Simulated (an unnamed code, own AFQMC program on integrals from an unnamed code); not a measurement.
# ZrO (singlet): AFQMC on the coupled-cluster ladder at distance Zr1–O2 = 1.704 Å, def2-SVP

How near does AFQMC come to the top of the ladder for ZrO (singlet)?

The runs use the unnamed code, Gaussian basis, and an in-house AFQMC program on its integrals; all values are calculated; def2-SVP, frozen cores.

The runs, in order: PBE (unrestricted); r2SCAN (unrestricted); PBE0 (unrestricted); B3LYP (unrestricted); wB97M-V (unrestricted); B2PLYP (unrestricted); CCSD(T) on RHF; CCSDT(Q) on RHF; Phaseless AFQMC, CISD trial on RHF; Free-projection AFQMC, CISD trial on RHF; Phaseless AFQMC, single-determinant trial on RHF; Phaseless AFQMC, first-order trial on RHF; UHF; CCSD(T) on UHF; CCSDT(Q) on UHF; Phaseless AFQMC, CISD trial on UHF; Phaseless AFQMC, single-determinant trial on UHF; Free-projection AFQMC, CISD trial on UHF; Phaseless AFQMC, single-determinant trial on UHF.

16 further runs of the same task are left out: 1 for a known fault of the program, 15 that didn't finish.

## (1) The system

The geometry derives from a PBE0/def2-TZVP stationary point (not a proven minimum). One bond is set to the value named and the two fragments are kept rigid. No spin-orbit coupling is included. Elements past krypton take def2 core potentials.

2 atoms, charge 0, spin multiplicity 1.

Atoms are counted from 1 here; the program's logs count them from 0.

Bond lengths: Zr1–O2 1.704 Å.

## (2) PBE (unrestricted)

The input, in.yaml:

```yaml
crystal:
  periodic: [false, false, false]
  atoms:
    - {symbol: Zr, position_ang: [0.000000, 0.000000, 0.000000]}
    - {symbol: O, position_ang: [0.000000, 0.000000, 1.703661]}
basis:
  gaussian: {orbitals: def2-SVP}
magnetization: {spin_polarized: true, initial_magnetization: 0}
hamiltonian: {xc: {name: PBE}}
output: {orbitals: {seedname: orbitals}}
```

On the command line:

```bash
> dft run in.yaml --threads 1 --pin off --events-out ev --progress --plain --max-ram 1382MiB
```

The program printed:

```text
Functional definition: PBE
  name "PBE"
  cite "Perdew, Burke & Ernzerhof, Phys. Rev. Lett. 77, 3865 (1996) doi:10.1103/PhysRevLett.77.3865"
  parent pbe
  parameter kappa = 0.804
  parameter beta = 0.06672455060314922
  exchange = pbe_x(kappa = kappa, mu = beta*pi^2/3)
  correlation = pbe_c(beta = beta)
421 factors; their error is unknown
mean field evaluation 1: about -3311.3759 eV, gradient 5.4e1 eV
mean field evaluation 2: about -3050.0325 eV, gradient 1.8e2 eV
mean field evaluation 4: about -3316.7230 eV, gradient 2.7e1 eV
mean field evaluation 8: about -3322.9258 eV, gradient 1.6e-1 eV
mean field evaluation 16: about -3322.9190 eV, gradient 8.9e-4 eV
mean field evaluation 32: about -3323.1508 eV, gradient 2.4e-5 eV
mean field evaluation 64: about -3319.7976 eV, gradient 1.5e1 eV
mean field evaluation 96: about -3319.9558 eV, gradient 1.2e1 eV
mean field evaluation 128: about -3322.6599 eV, gradient 7.1e-1 eV
mean field evaluation 160: about -3322.5585 eV, gradient 1.5e0 eV
mean field -3323.15080430 eV, -122.1235395455 hartree, gradient 2.5e-5 eV, S^2 0.711973; 12 other end points of the search recorded, 0 dependent functions left out
reference -3323.15084011 eV, -122.1235408614 hartree; 10, 10 occupied and 35, 35 virtual orbitals, 421 factors
Total energy: -3323.15084011 eV, -122.1235408614 hartree
```

Wall time 11 s (1 thread of Arm Neoverse V2, shared host).

From the report: ⟨S²⟩ of the determinant 0.712 (pure singlet: 0.00). The determinant is far from a pure spin state, so its energy mixes those of several spin states (harmless only where they are near-degenerate, as at dissociation).

## (3) r2SCAN (unrestricted)

Changes to in.yaml since step 2:

```diff
@@ -8,3 +8,2 @@
 magnetization: {spin_polarized: true, initial_magnetization: 0}
-hamiltonian: {xc: {name: PBE}}
-output: {orbitals: {seedname: orbitals}}
+hamiltonian: {xc: {name: r2SCAN}}
```

Launched as before.

The program printed (excerpt; [...] marks lines left out):

```text
Functional definition: r2SCAN
  name "r2SCAN"
  cite "Furness, Kaplan, Ning, Perdew & Sun, J. Phys. Chem. Lett. 11, 8208 (2020) doi:10.1021/acs.jpclett.0c02405"
  cite "Furness, Kaplan, Ning, Perdew & Sun, J. Phys. Chem. Lett. 11, 9248 (2020) doi:10.1021/acs.jpclett.0c03077"
  parent r2scan
[...]
421 factors; their error is unknown
[...]
mean field -3324.23633581 eV, -122.1634320926 hartree, gradient 9.4e-6 eV, S^2 0.846808; 15 other end points of the search recorded, 0 dependent functions left out
reference -3324.23636890 eV, -122.1634333087 hartree; 10, 10 occupied and 35, 35 virtual orbitals, 421 factors
Total energy: -3324.23636890 eV, -122.1634333087 hartree
```

Wall time 25 s (1 thread of Arm Neoverse V2, shared host).

From the report: ⟨S²⟩ of the determinant 0.847 (pure singlet: 0.00). The determinant is far from a pure spin state, so its energy mixes those of several spin states (harmless only where they are near-degenerate, as at dissociation).

## (4) PBE0 (unrestricted)

Changes to in.yaml since step 3:

```diff
@@ -8,2 +8,3 @@
 magnetization: {spin_polarized: true, initial_magnetization: 0}
-hamiltonian: {xc: {name: r2SCAN}}
+hamiltonian: {xc: {name: PBE0}}
+output: {orbitals: {seedname: orbitals}}
```

Launched as before.

The program printed (excerpt; [...] marks lines left out):

```text
Functional definition: PBE0
  name "PBE0"
  cite "Adamo & Barone, J. Chem. Phys. 110, 6158 (1999) doi:10.1063/1.478522"
  cite "Perdew, Burke & Ernzerhof, Phys. Rev. Lett. 77, 3865 (1996) doi:10.1103/PhysRevLett.77.3865"
  parent pbe
[...]
456 factors; integrals over basis functions are off by at most 8.1e-4 eV
[...]
mean field -3322.04111380 eV, -122.0827591720 hartree, gradient 1.4e-5 eV, S^2 0.731546; 7 other end points of the search recorded, 0 dependent functions left out
reference -3322.04114142 eV, -122.0827601867 hartree; 10, 10 occupied and 35, 35 virtual orbitals, 456 factors
Total energy: -3322.04114142 eV, -122.0827601867 hartree
```

Run time: 4.6 s. Hardware: 1 thread of Arm Neoverse V2, shared host.

From the report: ⟨S²⟩ of the determinant 0.732 (pure singlet: 0.00). The determinant is far from a pure spin state, so its energy mixes those of several spin states (harmless only where they are near-degenerate, as at dissociation).

## (5) B3LYP (unrestricted)

Changes to in.yaml since step 4:

```diff
@@ -8,3 +8,2 @@
 magnetization: {spin_polarized: true, initial_magnetization: 0}
-hamiltonian: {xc: {name: PBE0}}
-output: {orbitals: {seedname: orbitals}}
+hamiltonian: {xc: {name: B3LYP}}
```

Same command.

The program printed (excerpt; [...] marks lines left out):

```text
Functional definition: B3LYP
  name "B3LYP"
  cite "Stephens, Devlin, Chabalowski & Frisch, J. Phys. Chem. 98, 11623 (1994) doi:10.1021/j100096a001"
  cite "Becke, Phys. Rev. A 38, 3098 (1988) doi:10.1103/PhysRevA.38.3098"
  cite "Lee, Yang & Parr, Phys. Rev. B 37, 785 (1988) doi:10.1103/PhysRevB.37.785"
  cite "Vosko, Wilk & Nusair, Can. J. Phys. 58, 1200 (1980) doi:10.1139/p80-159"
[...]
456 factors; integrals over basis functions are off by at most 8.1e-4 eV
[...]
mean field -3325.08781830 eV, -122.1947234971 hartree, gradient 1.5e-5 eV, S^2 0.651830; 10 other end points of the search recorded, 0 dependent functions left out
reference -3325.08799465 eV, -122.1947299777 hartree; 10, 10 occupied and 35, 35 virtual orbitals, 456 factors
Total energy: -3325.08799465 eV, -122.1947299777 hartree
```

Run time: 8.5 s. Hardware: 1 thread of Arm Neoverse V2, shared host.

From the report: ⟨S²⟩ of the determinant 0.652 (pure singlet: 0.00). The determinant is far from a pure spin state, so its energy mixes those of several spin states (harmless only where they are near-degenerate, as at dissociation).

## (6) wB97M-V (unrestricted)

Changes to in.yaml since step 5:

```diff
@@ -8,2 +8,3 @@
 magnetization: {spin_polarized: true, initial_magnetization: 0}
-hamiltonian: {xc: {name: B3LYP}}
+hamiltonian: {xc: {name: wB97M-V}}
+output: {orbitals: {seedname: orbitals}}
```

The command is unchanged.

The program printed (excerpt; [...] marks lines left out):

```text
Functional definition: wB97M-V
  name "wB97M-V"
  cite "Mardirossian & Head-Gordon, J. Chem. Phys. 144, 214110 (2016) doi:10.1063/1.4952647"
  cite "Becke, J. Chem. Phys. 107, 8554 (1997) doi:10.1063/1.475007"
  cite "Vydrov & Van Voorhis, J. Chem. Phys. 133, 244103 (2010) doi:10.1063/1.3521275"
  # Of w^i u^j: cxij and so on, Table III.
[...]
  gx(w, u) = 1 - cx + cx01*u + cx10*w
  gss(w, u) = css00 + css04*u^4 + css10*w + css20*w^2 + css43*w^4*u^3
  gos(w, u) = cos00 + cos10*w + (cos20 + cos21*u)*w^2 + (cos60 + cos61*u)*w^6
[...]
      + integral(e_c_pw_mod_opposite_spin*gos(b97_w_opposite, b97_u_opposite)) + vv10(b, c)
456 factors; integrals over basis functions are off by at most 8.1e-4 eV
110 factors; integrals over basis functions are off by at most 7.1e-5 eV
[...]
mean field -3321.66367869 eV, -122.0688886873 hartree, gradient 1.6e-5 eV, S^2 0.424186; 9 other end points of the search recorded, 0 dependent functions left out
reference -3321.66371913 eV, -122.0688901734 hartree; 10, 10 occupied and 35, 35 virtual orbitals, 456 factors
Total energy: -3321.66371913 eV, -122.0688901734 hartree
```

Run time: 23 s. Hardware: 1 thread of Arm Neoverse V2, shared host; peak memory 0.25 GiB.

From the report: ⟨S²⟩ of the determinant 0.424 (pure singlet: 0.00).

## (7) B2PLYP (unrestricted)

Changes to in.yaml since step 6:

```diff
@@ -8,3 +8,3 @@
 magnetization: {spin_polarized: true, initial_magnetization: 0}
-hamiltonian: {xc: {name: wB97M-V}}
-output: {orbitals: {seedname: orbitals}}
+hamiltonian: {xc: {name: B2PLYP}}
+correlation: {electrons: outside_noble_gas}
```

Same command.

The program printed (excerpt; [...] marks lines left out):

```text
Functional definition: B2PLYP
  name "B2PLYP"
  cite "Grimme, J. Chem. Phys. 124, 034108 (2006) doi:10.1063/1.2148954"
  cite "Becke, Phys. Rev. A 38, 3098 (1988) doi:10.1103/PhysRevA.38.3098"
  cite "Lee, Yang & Parr, Phys. Rev. B 37, 785 (1988) doi:10.1103/PhysRevB.37.785"
[...]
456 factors; integrals over basis functions are off by at most 8.1e-4 eV
[...]
mean field -3315.91410548 eV, -121.8575957693 hartree, gradient 1.8e-6 eV, S^2 0.687624; 10 other end points of the search recorded, 0 dependent functions left out
5 core orbitals not correlated: weight in the atoms' cores, before any rotation towards them, 0.937 or more for the frozen orbitals, at most 0.055 for the correlated occupied ones
reference -3315.91421659 eV, -121.8575998525 hartree; 5, 5 occupied and 35, 35 virtual orbitals, 456 factors
second order -10.53800042 eV of doubles, -0.00000000 eV of singles
Total energy: -3318.75947671 eV, -121.9621612330 hartree
```

It took 8 s on 1 thread of Arm Neoverse V2, shared host.

From the report: ⟨S²⟩ of the determinant 0.688 (pure singlet: 0.00). The determinant is far from a pure spin state, so its energy mixes those of several spin states (harmless only where they are near-degenerate, as at dissociation).

## (8) CCSD(T) on RHF

The input, in.yaml:

```yaml
crystal:
  periodic: [false, false, false]
  atoms:
    - {symbol: Zr, position_ang: [0.000000, 0.000000, 0.000000]}
    - {symbol: O, position_ang: [0.000000, 0.000000, 1.703661]}
basis:
  gaussian: {orbitals: def2-SVP}
magnetization: {spin_polarized: false}
correlation: {method: ccsd_t, electrons: outside_noble_gas, hamiltonian_folder: ham}
```

Same command.

The program printed (excerpt; [...] marks lines left out):

```text
Functional definition: HF
  name "HF"
  cite "Fock, Z. Phys. 61, 126 (1930) doi:10.1007/BF01340294"
  parent pbe
[...]
456 factors; integrals over basis functions are off by at most 8.1e-4 eV
[...]
mean field -3300.19496706 eV, -121.2799280871 hartree, gradient 2.2e-6 eV, S^2 0.000000; 3 other end points of the search recorded, 0 dependent functions left out; unrestricted orbitals would lower it
determinant -3300.19496706 eV, -121.2799280871 hartree, with singles and doubles -3308.05383456 eV, -121.5687361407 hartree
determinant -3298.26020187 eV, -121.2088267778 hartree, with singles and doubles -3305.69680753 eV, -121.4821169950 hartree
5 core orbitals not correlated: weight in the atoms' cores, before any rotation towards them, 0.922 or more for the frozen orbitals, at most 0.069 for the correlated occupied ones
reference -3300.19496706 eV, -121.2799280871 hartree; 5, 5 occupied and 35, 35 virtual orbitals, 456 factors
second order -8.20514451 eV of doubles, -0.00000000 eV of singles
cycle   1  -7.86471948 eV  change   -5.9e-3 eV  update   3.5e-3
[...]
cycle  10  -7.86520788 eV  change    2.9e-6 eV  update   1.3e-6
perturbative correction -0.47721070 eV, -0.0175371699 hartree
Total energy: -3308.53738564 eV, -121.5865063152 hartree
```

It took 0.84 s on 1 thread of Arm Neoverse V2, shared host.

From the report: correlation -8.3424 eV; T1 0.034; largest double amplitude 0.12.

This run also writes the integrals to the folder ham.

## (9) CCSDT(Q) on RHF

Changes to in.yaml since step 8:

```diff
@@ -8,2 +8,2 @@
 magnetization: {spin_polarized: false}
-correlation: {method: ccsd_t, electrons: outside_noble_gas, hamiltonian_folder: ham}
+correlation: {method: ccsdt_q, electrons: outside_noble_gas}
```

The command is unchanged.

The program printed (excerpt; [...] marks lines left out):

```text
Functional definition: HF
  name "HF"
  cite "Fock, Z. Phys. 61, 126 (1930) doi:10.1007/BF01340294"
  parent pbe
[...]
775 factors; integrals over basis functions are off by at most 1.7e-7 eV
[...]
mean field -3300.19504888 eV, -121.2799310938 hartree, gradient 5.2e-6 eV, S^2 0.000000; 3 other end points of the search recorded, 0 dependent functions left out; unrestricted orbitals would lower it
determinant -3300.19504888 eV, -121.2799310938 hartree, with singles and doubles -3308.05392487 eV, -121.5687394594 hartree
determinant -3298.26030877 eV, -121.2088307061 hartree, with singles and doubles -3305.69692370 eV, -121.4821212643 hartree
5 core orbitals not correlated: weight in the atoms' cores, before any rotation towards them, 0.922 or more for the frozen orbitals, at most 0.069 for the correlated occupied ones
reference -3300.19504888 eV, -121.2799310938 hartree; 5, 5 occupied and 35, 35 virtual orbitals, 775 factors
second order -8.20517363 eV of doubles, -0.00000000 eV of singles
cycle   1  -7.09341009 eV  change     1.1e0 eV  update   2.2e-1
[...]
cycle  21  -8.34419381 eV  change    3.6e-7 eV  update   6.6e-7
perturbative correction -0.03642523 eV, -0.0013386024 hartree
Total energy: -3308.57566791 eV, -121.5879131627 hartree
```

Run time: 6 s. Hardware: 1 thread of Arm Neoverse V2, shared host.

From the report: correlation -8.3806 eV; T1 0.034; largest double amplitude 0.13.

## (10) Phaseless AFQMC, CISD trial on RHF

It reads the integrals that the CCSD(T) run on this determinant wrote.

On the command line:

```bash
> afqmc ham --method phaseless --trial cisd --walkers 60 --populations 1 --least-time 40 --time-step 0.005 --steps-per-block 50 --equilibration-blocks 40 --max-blocks 300 --target-error 0.00038 --factor-cut 1e-05 --seed 8281 --release-times 0.24,0.6,1.2,2,3,4.2 --release-step 0.04 --release-every 4 --taylor-order 6
```

The program printed:

```text
orbitals 40  electrons 5 5  factors 327 of 456
reference energy -121.27992809 Eh
CCSD correlation -0.28904105 Eh in 16 cycles, weight of the determinant in the CISD state 0.8365
energy of the start -121.568969 Eh
 block  time / (1/Eh)  mean weight  energy / Eh
     1     0.250  0.9986  -121.566028
     2     0.500  0.9993  -121.577548
     3     0.750  1.0007  -121.588887
     4     1.000  0.9995  -121.585773
     5     1.250  1.0002  -121.582529
     6     1.500  1.0018  -121.588155
     7     1.750  0.9995  -121.580667
     8     2.000  0.9969  -121.577729
     9     2.250  0.9986  -121.579074
    10     2.500  1.0007  -121.583670
    17     4.250  1.0018  -121.579259
    25     6.250  1.0010  -121.589651
    33     8.250  1.0004  -121.568898
    41    10.250  0.9977  -121.607302
    49    12.250  0.9985  -121.584565
    57    14.250  0.9984  -121.590692
    65    16.250  0.9989  -121.578121
    73    18.250  1.0005  -121.568853
    81    20.250  0.9977  -121.592231
    89    22.250  0.9999  -121.580118
    97    24.250  0.9973  -121.576093
   105    26.250  0.9990  -121.574411
   113    28.250  0.9996  -121.579774
   121    30.250  1.0023  -121.640930
   129    32.250  0.9988  -121.603485
   137    34.250  0.9965  -121.578877
   145    36.250  0.9995  -121.605863
   153    38.250  1.0014  -121.573868
   161    40.250  1.0004  -121.584793
   169    42.250  1.0018  -121.579906
   177    44.250  0.9999  -121.598728
   185    46.250  0.9962  -121.578152
   193    48.250  1.0006  -121.628445
   201    50.250  1.0008  -121.600257
   209    52.250  1.0004  -121.617159
   217    54.250  0.9963  -121.590902
   225    56.250  0.9982  -121.598129
   233    58.250  0.9957  -121.597919
   241    60.250  0.9980  -121.595003
   249    62.250  1.0014  -121.600050
   257    64.250  1.0010  -121.588621
   265    66.250  0.9983  -121.566449
   273    68.250  1.0017  -121.583402
   281    70.250  1.0018  -121.583263
   289    72.250  1.0017  -121.572684
   297    74.250  0.9993  -121.584721
   305    76.250  1.0012  -121.585329
   313    78.250  0.9983  -121.578292
   321    80.250  1.0008  -121.580988
   329    82.250  0.9990  -121.581765
   337    84.250  1.0000  -121.581882
blocks merged  error / Eh  count
     1  0.000937  300
     2  0.001176  150
     4  0.001462  75
     8  0.001578  37
    16  0.001918  18
    32  0.002154  9
released: time / (1/Eh)  energy / Eh  error  mean overlap
  0.24  -121.590677  0.001571  0.9912
  0.60  -121.587570  0.001289  0.9890
  1.20  -121.586810  0.001629  0.9894
  2.00  -121.584775  0.002170  1.0031
  3.00  -121.590831  0.002624  0.9617
  4.20  -121.593078  0.009337  0.9021
energy -121.589426 +/- 0.001918 Eh
```

Energy -3308.6168 ± 0.0522 eV. The run doesn't count as converged. Caveats: constraint bias not in the error; error above the target.

## (11) Free-projection AFQMC, CISD trial on RHF

It reads the integrals that the CCSD(T) run on this determinant wrote.

On the command line:

```bash
> afqmc ham --method free --trial cisd --walkers 60 --time-step 0.03 --max-blocks 80 --target-error 0.00038 --factor-cut 1e-05 --seed 8012 --times 0,0.21,0.42,0.81,1.2,1.8,2.4,3 --taylor-order 8
```

The program printed:

```text
orbitals 40  electrons 5 5  factors 327 of 456
reference energy -121.27992809 Eh
CCSD correlation -0.28904105 Eh in 16 cycles, weight of the determinant in the CISD state 0.8365
repeat  energy at the last time / Eh  error
    10  -121.589721  0.006807
    20  -121.585473  0.003738
    30  -121.587461  0.002913
    40  -121.587855  0.002451
    50  -121.588779  0.002174
    60  -121.587800  0.001852
    70  -121.588826  0.001991
    80  -121.587810  0.001862
time / (1/Eh)  energy / Eh  error  mean overlap
  0.00  -121.568292  0.000868  1.1955
  0.21  -121.576289  0.000774  1.1981
  0.42  -121.581567  0.000806  1.1909
  0.81  -121.584285  0.000903  1.1965
  1.20  -121.584548  0.000884  1.2085
  1.80  -121.586660  0.001146  1.2151
  2.40  -121.586728  0.001502  1.2209
  3.00  -121.587810  0.001862  1.2195
energy -121.587810 +/- 0.001862 Eh
```

Energy -3308.5729 ± 0.0507 eV. The run doesn't count as converged. Caveats: remainder of the start not in the error; error above the target.

## (12) Phaseless AFQMC, single-determinant trial on RHF (settings varied)

It reads the integrals that the CCSD(T) run on this determinant wrote.

On the command line:

```bash
> afqmc ham --method phaseless --trial hf --walkers 20 --populations 1 --least-time 40 --time-step 0.005 --steps-per-block 10 --equilibration-blocks 60 --max-blocks 400 --target-error 0.00076 --factor-cut 1e-05 --seed 2148 --taylor-order 6
```

The program printed:

```text
orbitals 40  electrons 5 5  factors 327 of 456
reference energy -121.27992809 Eh
CCSD correlation -0.28904105 Eh in 16 cycles, weight of the determinant in the CISD state 0.8365
energy of the start -121.279928 Eh
 block  time / (1/Eh)  mean weight  energy / Eh
     1     0.050  1.0018  -121.316499
     2     0.100  1.0014  -121.349965
     3     0.150  1.0068  -121.364330
     4     0.200  1.0018  -121.421861
     5     0.250  1.0000  -121.461458
     6     0.300  1.0076  -121.483052
     7     0.350  1.0034  -121.520068
     8     0.400  0.9987  -121.490749
     9     0.450  1.0013  -121.489748
    10     0.500  0.9998  -121.497869
    12     0.600  0.9992  -121.453540
    23     1.150  1.0009  -121.604314
    34     1.700  0.9976  -121.478002
    45     2.250  1.0033  -121.539721
    56     2.800  0.9904  -121.617761
    67     3.350  1.0006  -121.770372
    78     3.900  0.9997  -121.782943
    89     4.450  1.0003  -121.628086
   100     5.000  1.0021  -121.528105
   111     5.550  1.0028  -121.612579
   122     6.100  0.9926  -121.533111
   133     6.650  1.0021  -121.580152
   144     7.200  0.9985  -121.567287
   155     7.750  0.9924  -121.570825
   166     8.300  0.9953  -121.559679
   177     8.850  1.0030  -121.561954
   188     9.400  1.0023  -121.603913
   199     9.950  1.0002  -121.577837
   210    10.500  1.0015  -121.552230
   221    11.050  0.9968  -121.439734
   232    11.600  1.0034  -121.599444
   243    12.150  0.9990  -121.589809
   254    12.700  1.0011  -121.575301
   265    13.250  0.9967  -121.546670
   276    13.800  1.0033  -121.588231
   287    14.350  1.0047  -121.585857
   298    14.900  1.0025  -121.447601
   309    15.450  0.9980  -121.487322
   320    16.000  0.9995  -121.603846
   331    16.550  1.0029  -121.518335
   342    17.100  0.9986  -121.568839
   353    17.650  1.0001  -121.494660
   364    18.200  1.0074  -121.653756
   375    18.750  1.0033  -121.607291
   386    19.300  1.0014  -121.575889
   397    19.850  0.9973  -121.502991
   408    20.400  1.0002  -121.610966
   419    20.950  0.9983  -121.579423
   430    21.500  1.0069  -121.570438
   441    22.050  0.9991  -121.412322
   452    22.600  0.9992  -121.507910
blocks merged  error / Eh  count
     1  0.004274  400
     2  0.005886  200
     4  0.007987  100
     8  0.010799  50
    16  0.013804  25
    32  0.010315  12
energy -121.570139 +/- 0.013804 Eh
```

Energy -3308.0920 ± 0.3756 eV. The run doesn't count as converged. Caveats: constraint bias not in the error; error not settled; error above the target.

(Continued in part 2 of 2.)
